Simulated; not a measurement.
# C6H15F3GaP: reading failed and doubtful runs

3 inputs were typed for C6H15F3GaP. Each is run as it stands; the log then has to tell whether the result can be used.

Program: an electronic-structure code, Gaussian basis. Level of theory: the settings change from run to run. These are calculated values, not measurements.

**1. The relaxed structure**

The structure was relaxed beforehand with PBE0-D4 in a triple-zeta def2 set.

SMILES `CC[P+](CC)(CC)[Ga-]([F])([F])[F]`, 26 atoms, charge 0, spin multiplicity 1.

Atoms are counted from 1 here; the program's logs count them from 0.

Bond lengths: C1–C2 1.523 Å, C1–H12 1.092 Å, C1–H13 1.091 Å, C1–H14 1.092 Å, C2–P3 1.819 Å, C2–H15 1.093 Å, C2–H16 1.095 Å, P3–C4 1.819 Å, P3–C6 1.819 Å, P3–Ga8 2.401 Å, C4–C5 1.523 Å, C4–H17 1.093 Å, C4–H18 1.095 Å, C5–H19 1.092 Å, C5–H20 1.092 Å, C5–H21 1.091 Å, C6–C7 1.523 Å, C6–H22 1.095 Å and more. Angles: C2–C1–H12 111.9°, C2–C1–H13 109.9°, C2–C1–H14 110.7°, H12–C1–H13 107.4°, H12–C1–H14 108.6°, H13–C1–H14 108.1°, C1–C2–P3 113.1°, C1–C2–H15 110.0°, C1–C2–H16 111.8°, P3–C2–H15 106.3°, P3–C2–H16 108.0°, H15–C2–H16 107.3°, C2–P3–C4 106.8°, C2–P3–C6 106.8°, C2–P3–Ga8 112.0°, C4–P3–C6 106.8°, C4–P3–Ga8 112.0°, C6–P3–Ga8 112.0° and more.

**2. Input 1**

in.yaml

```yaml
crystal:
  periodic: [false, false, false]
  atoms:
    - {symbol: C, position_ang: [1.350165, 2.348075, 0.701525]}
    - {symbol: C, position_ang: [0.593366, 1.169085, 1.298060]}
    - {symbol: P, position_ang: [-1.063325, 0.902696, -0.554459]}
    - {symbol: C, position_ang: [-1.363325, 0.902696, -0.854459]}
    - {symbol: C, position_ang: [-1.963255, 0.087131, -1.991792]}
    - {symbol: C, position_ang: [-0.844920, -1.347738, 0.934657]}
    - {symbol: C, position_ang: [0.143764, -2.224549, 1.691150]}
    - {symbol: Ga, position_ang: [1.681212, -0.753980, -1.435087]}
    - {symbol: F, position_ang: [1.240348, -0.092211, -3.018533]}
    - {symbol: F, position_ang: [1.584265, -2.520697, -1.340540]}
    - {symbol: F, position_ang: [3.174086, -0.077548, -0.761813]}
    - {symbol: H, position_ang: [0.713178, 2.958605, 0.058558]}
    - {symbol: H, position_ang: [1.723111, 2.992632, 1.499458]}
    - {symbol: H, position_ang: [2.205434, 2.002607, 0.117951]}
    - {symbol: H, position_ang: [1.258559, 0.582786, 1.937651]}
    - {symbol: H, position_ang: [-0.249164, 1.496473, 1.916704]}
    - {symbol: H, position_ang: [-0.907648, 1.815101, -1.248396]}
    - {symbol: H, position_ang: [-2.122670, 1.205689, -0.125518]}
    - {symbol: H, position_ang: [-1.197851, -0.175467, -2.724311]}
    - {symbol: H, position_ang: [-2.431527, -0.831261, -1.632401]}
    - {symbol: H, position_ang: [-2.733324, 0.669365, -2.500941]}
    - {symbol: H, position_ang: [-1.602631, -0.920186, 1.600114]}
    - {symbol: H, position_ang: [-1.370346, -1.940753, 0.181284]}
    - {symbol: H, position_ang: [-0.386995, -3.034926, 2.193965]}
    - {symbol: H, position_ang: [0.868813, -2.668438, 1.006566]}
    - {symbol: H, position_ang: [0.684466, -1.663545, 2.455879]}
basis:
  gaussian: {orbitals: STO-3G}
hamiltonian: {xc: {name: revPBE}}
accuracy: high
scf: {lower_state_search: full}
```

Run with:

```sh
$ dft run in.yaml --threads 11 --pin off --events-out ev --progress --plain --max-ram 174080MiB --backend cpu
```

Output:

```text
Functional definition: revPBE
  name "revPBE"
  cite "Zhang & Yang, Phys. Rev. Lett. 80, 890 (1998) doi:10.1103/PhysRevLett.80.890"
  cite "Perdew, Burke & Ernzerhof, Phys. Rev. Lett. 77, 3865 (1996) doi:10.1103/PhysRevLett.77.3865"
  parameter kappa = 1.245
  parameter beta = 0.06672455060314922
  exchange = pbe_x(kappa = kappa, mu = beta*pi^2/3)
  correlation = pbe_c(beta = beta)
1956 factors; integrals over basis functions are off by at most 9.0e-9 eV
mean field evaluation 1: about -73538.2742 eV, gradient 2.8e2 eV
mean field evaluation 2: about -73537.9725 eV, gradient 2.8e2 eV
mean field evaluation 4: about -73287.6996 eV, gradient 2.9e2 eV
mean field evaluation 8: about -73199.9948 eV, gradient 6.5e2 eV
mean field evaluation 16: about -74838.5203 eV, gradient 1.2e2 eV
mean field evaluation 32: about -74867.8604 eV, gradient 5.4e-3 eV
mean field evaluation 64: about -74867.8247 eV, gradient 1.2e0 eV
mean field evaluation 96: about -74860.5990 eV, gradient 2.1e1 eV
mean field evaluation 128: about -74867.8347 eV, gradient 2.4e-1 eV
mean field evaluation 160: about -74867.7781 eV, gradient 3.1e-1 eV
mean field evaluation 192: about -73951.5726 eV, gradient 5.5e2 eV
mean field -74867.86035119 eV, -2751.3431206478 hartree, gradient 5.3e-8 eV, S^2 0.000000; 6 other end points of the search recorded, 0 dependent functions left out
reference -74867.86035592 eV, -2751.3431208216 hartree; 62, 62 occupied and 25, 25 virtual orbitals, 1956 factors
Total energy: -74867.86035592 eV, -2751.3431208216 hartree
```

Wall time 7.5 s (11 threads of AMD EPYC 7R13, shared host); peak memory 1.6 GiB.

**Diagnosis.** It ended without an error, which proves nothing about the input. One atom was put on top of another. The shortest distance is 0.42 Å (P3–C4), against 1.09 Å in the relaxed molecule. Its energy is no property of the relaxed molecule. Fix: restore the atom's position.

**3. Input 2**

in.yaml

```yaml
crystal:
  periodic: [false, false, false]
  atoms:
    - {symbol: C, position_ang: [1.350165, 2.348075, 0.701525]}
    - {symbol: C, position_ang: [0.593366, 1.169085, 1.298060]}
    - {symbol: P, position_ang: [-0.047123, 0.021063, 0.040250]}
    - {symbol: C, position_ang: [-1.363325, 0.902696, -0.854459]}
    - {symbol: C, position_ang: [-1.963255, 0.087131, -1.991792]}
    - {symbol: C, position_ang: [-0.844920, -1.347738, 0.934657]}
    - {symbol: C, position_ang: [0.143764, -2.224549, 1.691150]}
    - {symbol: Ga, position_ang: [1.681212, -0.753980, -1.435087]}
    - {symbol: F, position_ang: [1.240348, -0.092211, -3.018533]}
    - {symbol: F, position_ang: [1.584265, -2.520697, -1.340540]}
    - {symbol: F, position_ang: [3.174086, -0.077548, -0.761813]}
    - {symbol: H, position_ang: [0.713178, 2.958605, 0.058558]}
    - {symbol: H, position_ang: [1.723111, 2.992632, 1.499458]}
    - {symbol: H, position_ang: [2.205434, 2.002607, 0.117951]}
    - {symbol: H, position_ang: [1.258559, 0.582786, 1.937651]}
    - {symbol: H, position_ang: [-0.249164, 1.496473, 1.916704]}
    - {symbol: H, position_ang: [-0.907648, 1.815101, -1.248396]}
    - {symbol: H, position_ang: [-2.122670, 1.205689, -0.125518]}
    - {symbol: H, position_ang: [-1.197851, -0.175467, -2.724311]}
    - {symbol: H, position_ang: [-2.431527, -0.831261, -1.632401]}
    - {symbol: H, position_ang: [-2.733324, 0.669365, -2.500941]}
    - {symbol: H, position_ang: [-1.602631, -0.920186, 1.600114]}
    - {symbol: H, position_ang: [-1.370346, -1.940753, 0.181284]}
    - {symbol: H, position_ang: [-0.386995, -3.034926, 2.193965]}
    - {symbol: H, position_ang: [0.868813, -2.668438, 1.006566]}
    - {symbol: H, position_ang: [0.684466, -1.663545, 2.455879]}
basis:
  gaussian: {orbitals: def2-TZVP}
total_charge: -3
magnetization: {spin_polarized: true, initial_magnetization: 1}
hamiltonian: {xc: {name: BHLYP}, dispersion: d3bj}
accuracy: high
output: {forces: true}
```

Run with:

```sh
$ dft run in.yaml --threads 11 --pin off --events-out ev --progress --plain --max-ram 174080MiB --backend cuda --devices 0, --max-vram 75GiB
```

Output, cut to the lines that bear on the results:

```text
Functional definition: BHLYP
  name "BHLYP"
  cite "Becke, J. Chem. Phys. 98, 1372 (1993) doi:10.1063/1.464304"
  cite "Becke, Phys. Rev. A 38, 3098 (1988) doi:10.1103/PhysRevA.38.3098"
  cite "Lee, Yang & Parr, Phys. Rev. B 37, 785 (1988) doi:10.1103/PhysRevB.37.785"
[...]
8442 factors; integrals over basis functions are off by at most 1.9e-7 eV
[...]
mean field -76272.75678446 eV, -2802.9721122973 hartree, gradient 4.6e-8 eV, S^2 1.719726; 11 other end points of the search recorded, 0 dependent functions left out
[...]
reference -76272.75682471 eV, -2802.9721137766 hartree; 64, 63 occupied and 390, 391 virtual orbitals, 8442 factors
Total energy: -76273.84160631 eV, -2803.0119787653 hartree
Atom 0 at     1.350165     2.348075     0.701525 Å, force    -0.102738    -0.448307    -0.389170 eV/Å
[...]
Atom 16 at    -0.907648     1.815101    -1.248396 Å, force    -0.239874    -0.046299    -0.013395 eV/Å
Atom 17 at    -2.122670     1.205689    -0.125518 Å, force    -0.131930     0.066589    -0.214830 eV/Å
Atom 18 at    -1.197851    -0.175467    -2.724311 Å, force    -0.227600     0.045511     0.085704 eV/Å
Atom 19 at    -2.431527    -0.831261    -1.632401 Å, force    -0.220460     0.058081    -0.099929 eV/Å
Atom 20 at    -2.733324     0.669365    -2.500941 Å, force    -0.565972     0.355794    -0.240099 eV/Å
Atom 21 at    -1.602631    -0.920186     1.600114 Å, force    -0.013896    -0.232366     0.039404 eV/Å
Atom 22 at    -1.370346    -1.940753     0.181284 Å, force    -0.028151    -0.019996     0.254347 eV/Å
Atom 23 at    -0.386995    -3.034926     2.193965 Å, force    -0.383698    -0.493618     0.439091 eV/Å
Atom 24 at     0.868813    -2.668438     1.006566 Å, force    -0.136450     0.038844     0.235762 eV/Å
Atom 25 at     0.684466    -1.663545     2.455879 Å, force    -0.049750    -0.171042     0.185006 eV/Å
Dipole moment:     1.541122    -0.681511    -1.310260 e Å
```

Wall time 42 s (1 × H100 with 11 threads of AMD EPYC 7R13, shared host); peak host memory 2.4 GiB.

What is wrong: It ended without an error, which proves nothing about the input. The charge is far from anything that the molecule holds. It asks for charge -3; the species has 0. Its energy belongs to another ion. Cure: type the charge that the molecule really has.

**4. Input 3**

in.yaml

```yaml
crystal:
  periodic: [false, false, false]
  atoms:
    - {symbol: C, position_ang: [1.350165, 2.348075, 0.701525]}
    - {symbol: C, position_ang: [0.593366, 1.169085, 1.298060]}
    - {symbol: P, position_ang: [-0.047123, 0.021063, 0.040250]}
    - {symbol: C, position_ang: [-1.363325, 0.902696, -0.854459]}
    - {symbol: C, position_ang: [-1.963255, 0.087131, -1.991792]}
    - {symbol: C, position_ang: [-0.844920, -1.347738, 0.934657]}
    - {symbol: C, position_ang: [0.143764, -2.224549, 1.691150]}
    - {symbol: Ga, position_ang: [1.681212, -0.753980, -1.435087]}
    - {symbol: F, position_ang: [1.240348, -0.092211, -3.018533]}
    - {symbol: F, position_ang: [1.584265, -2.520697, -1.340540]}
    - {symbol: F, position_ang: [3.174086, -0.077548, -0.761813]}
    - {symbol: H, position_ang: [0.713178, 2.958605, 0.058558]}
    - {symbol: H, position_ang: [1.723111, 2.992632, 1.499458]}
    - {symbol: H, position_ang: [2.205434, 2.002607, 0.117951]}
    - {symbol: H, position_ang: [1.258559, 0.582786, 1.937651]}
    - {symbol: H, position_ang: [-0.249164, 1.496473, 1.916704]}
    - {symbol: H, position_ang: [-0.907648, 1.815101, -1.248396]}
    - {symbol: H, position_ang: [-2.122670, 1.205689, -0.125518]}
    - {symbol: H, position_ang: [-1.197851, -0.175467, -2.724311]}
    - {symbol: H, position_ang: [-2.431527, -0.831261, -1.632401]}
    - {symbol: H, position_ang: [-2.733324, 0.669365, -2.500941]}
    - {symbol: H, position_ang: [-1.602631, -0.920186, 1.600114]}
    - {symbol: H, position_ang: [-1.370346, -1.940753, 0.181284]}
    - {symbol: H, position_ang: [-0.386995, -3.034926, 2.193965]}
    - {symbol: H, position_ang: [0.868813, -2.668438, 1.006566]}
    - {symbol: H, position_ang: [0.684466, -1.663545, 2.455879]}
basis:
  gaussian: {orbitals: def2-mTZVPP}
magnetization: {spin_polarized: true, initial_magnetization: 6}
hamiltonian: {xc: {name: wB97}}
```

The command is unchanged.

Output, cut to the lines that bear on the results:

```text
Functional definition: wB97
  name "wB97"
  cite "Chai & Head-Gordon, J. Chem. Phys. 128, 084106 (2008) doi:10.1063/1.2834918"
  cite "Becke, J. Chem. Phys. 107, 8554 (1997) doi:10.1063/1.475007"
[...]
  # The coefficients of nought are those of the uniform gas.
[...]
      + integral(e_c_pw_opposite_spin*poly(b97_u_opposite, 1, cos1, cos2, cos3, cos4))
3052 factors; their error is unknown
995 factors; integrals over basis functions are off by at most 1.9e-5 eV
[...]
mean field -76273.25021231 eV, -2802.9902454366 hartree, gradient 2.0e-5 eV, S^2 12.014608; 6 other end points of the search recorded, 0 dependent functions left out
reference -76273.25019916 eV, -2802.9902449534 hartree; 65, 59 occupied and 259, 265 virtual orbitals, 3052 factors
Total energy: -76273.25019916 eV, -2802.9902449534 hartree
```

It took 7.5 s on 1 × H100 with 11 threads of AMD EPYC 7R13, shared host; peak host memory 1.6 GiB.

**Diagnosis.** The run converged, but a converged run isn't a right one. The spin is set far too high for this molecule. It asks for 6 unpaired electrons; the ground state has 0. Its energy belongs to an excited spin state, not the ground state. Cure: set initial_magnetization back to that of the ground state.

**5. How the tries ended**

| input | level | ended | cause | time |
| --- | --- | --- | --- | --- |
| 1 | revPBE/STO-3G | converged | one atom was put on top of another | 7.5 s |
| 2 | BHLYP/def2-TZVP | converged | the charge is far from anything that the molecule holds | 42 s |
| 3 | wB97/def2-mTZVPP | converged | the spin is set far too high for this molecule | 7.5 s |

**Reading.** 3 converged. The dangerous case is the input that converges on a wrong geometry, charge, spin, basis or grid: often only a look at the input shows it.
